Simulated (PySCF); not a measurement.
**C6H6BrN: geometry, NMR shifts, spin-spin couplings, electronic excitations and core binding energies**

Wanted: the NMR shifts, spin-spin couplings, electronic excitations and core binding energies of C6H6BrN (`Nc1cccc(Br)c1`), by calculation.

Programs: PySCF 2.14.0, with density-fitted response routines of our own. Each step states its level of theory. These are calculated values for one molecule in the gas phase, unless marked as measured. Atoms are numbered from 0 throughout.

### Step 1. Starting geometry

14 atoms, charge 0, multiplicity 1; geometry from: GFN2-xTB.

Bonds of the start (Å): N0–C1 1.37, C1–C2 1.40, C2–C3 1.38, C3–C4 1.39, C4–C5 1.38, C5–Br6 1.91, C5–C7 1.38, C7–C1 1.40, N0–H8 1.01, N0–H9 1.01, C2–H10 1.08, C3–H11 1.08, C4–H12 1.08, C7–H13 1.08.

### Step 2. Optimising the geometry at PBE0-D3(BJ)/def2-SVP

Job settings and geometry (Å):

```
{"job": {"xc": "PBE0", "basis": "def2-SVP", "d3": "d3bj", "grid": 1, "kind": "geom"}, "charge": 0, "multiplicity": 1}
N      2.270658    -0.360791     0.304616
C      0.933871    -0.119844     0.103497
C      0.473595     1.166765    -0.189421
C     -0.877367     1.414976    -0.321132
C     -1.806700     0.398619    -0.168009
C     -1.342963    -0.872728     0.118421
Br    -2.595774    -2.299488     0.323162
C      0.001950    -1.148514     0.254724
H      2.918917     0.319036    -0.055353
H      2.579342    -1.317446     0.262671
H      1.188818     1.966709    -0.311934
H     -1.218598     2.413184    -0.550227
H     -2.862618     0.589609    -0.270673
H      0.336192    -2.150560     0.477491
```

**Question.** This job is followed by: GIAO PBE0/pcSseg-1 NMR shielding, non-relativistic, gas phase; B3LYP/pcJ-1 Br:pcSseg-1 indirect spin-spin coupling, non-relativistic, gas phase; TDDFT PBE0/def2-SVPD, vertical, gas phase, core orbitals frozen in the response; GIAO CAM-B3LYP/pcSseg-1 NMR shielding, non-relativistic, gas phase; delta-SCF UKS SCAN, pcX-2 on the ionised atom, pcseg-1 elsewhere, spin-free X2C. Predict these results of the whole session: point group; rotational constants (main isotopes); ¹³C shifts against TMS (PBE0/pcSseg-1); ¹H shifts against TMS (PBE0/pcSseg-1, means over atoms taken as alike); ¹⁵N shifts against NH3 (PBE0/pcSseg-1); ⁷⁹Br shifts against HBr (PBE0/pcSseg-1); largest coupling of the table (B3LYP/pcSseg-1+pcJ-1); lowest singlet (PBE0/def2-SVPD); brightest single state of those computed; lowest triplet; vertical ionisation energy (ΔSCF); C1s binding energies, SCAN/pcX-2 (standing for 5 of 6 atoms); N1s binding energies, SCAN/pcX-2; range of the shift of Br6.

The runs gave:

| quantity | value |
| --- | --- |
| point group | C1 |
| rotational constants (main isotopes) | 3.30, 0.77, 0.62 GHz |
| ¹³C shifts against TMS (PBE0/pcSseg-1) | 152.1, 143.7, 135.7, 125.5, 120.2, 114.8 ppm |
| ¹H shifts against TMS (PBE0/pcSseg-1, means over atoms taken as alike) | 7.10, 6.78, 6.65, 6.36, 3.12 ppm |
| ¹⁵N shifts against NH3 (PBE0/pcSseg-1) | 76.3 ppm |
| ⁷⁹Br shifts against HBr (PBE0/pcSseg-1) | 562 ppm |
| measured, and computed on the same scale | C5 δ 123.3, 143.7 ppm |
| largest coupling of the table (B3LYP/pcSseg-1+pcJ-1) | ¹J(C,H) C4–H12, 177.7 Hz |
| lowest singlet (PBE0/def2-SVPD) | 4.70 eV (264 nm), f = 0.046 |
| brightest single state of those computed | state 7, 6.21 eV, f = 0.477 |
| lowest triplet | 3.77 eV |
| vertical ionisation energy (ΔSCF) | 7.97 eV |
| C1s binding energies, SCAN/pcX-2 (standing for 5 of 6 atoms) | C5 291.24, C3 290.30, C7 290.05, C2 289.95, C4 289.87 eV |
| N1s binding energies, SCAN/pcX-2 | N0 405.63 eV |
| range of the shift of Br6 | 556 to 562 ppm |

What this shows: Relaxing lowered the energy by 0.033 eV in 4 steps; the close pair that moved most is C5–Br6, from 1.910 to 1.891 Å. C5 stands next to heavy halogen, whose spin-orbit shielding this run leaves out, so the computed shift lies too far downfield, most of all for carbon beside Br or I. The one measured ¹³C shift is missed by +20.4 ppm (computed less measured, unscaled). Vibration, temperature and solvent are missing from the calculation, and it holds one conformer, so part of the miss against the measured shifts is not the functional's. Beside Br or I the missing spin-orbit coupling can be the larger part. Of the pairs tabulated at B3LYP/pcSseg-1+pcJ-1, C4–H12 couples most strongly (177.7 Hz; Fermi contact 176.2 Hz). The lowest singlet, at 4.70 eV, is HOMO→LUMO 0.86, HOMO−1→LUMO+1 0.11 and is weak; of the 10 states computed, the strongest absorption comes from state 7 at 6.21 eV. The lowest triplet lies 0.93 eV below the lowest singlet (triplets in Tamm-Dancoff, singlets in full TDDFT). ΔSCF puts the ionisation energy at 7.97 eV, 1.73 eV above −ε(HOMO). Across the 2 runs the shift of Br6 moves most, between 556 (CAM-B3LYP/pcSseg-1) and 562 ppm (PBE0/pcSseg-1). Spin-orbit coupling is left out, which matters for shieldings and couplings at and beside the heavy atoms.

**Sources of the measured values.**

From Viesser, Ducati, Tormena, Autschbach, PCCP 2018 (ESI), for a solution: ¹³C shift of C5 in CDCl3 against TMS 123.26 ppm.

Cost: 6 timed runs behind this (inputs of 14 atoms) took 27 s to 2.2 min of wall time each (median 66 s), on one thread (processor not recorded). Among them: PBE0/pcSseg-1 NMR shielding, 27 s; CAM-B3LYP/pcSseg-1 NMR shielding, 35 s; PBE0-D3(BJ)/def2-SVP geometry optimisation, 55 s; TDDFT PBE0/def2-SVPD, 2.2 min. Each time covers all that its run computed.
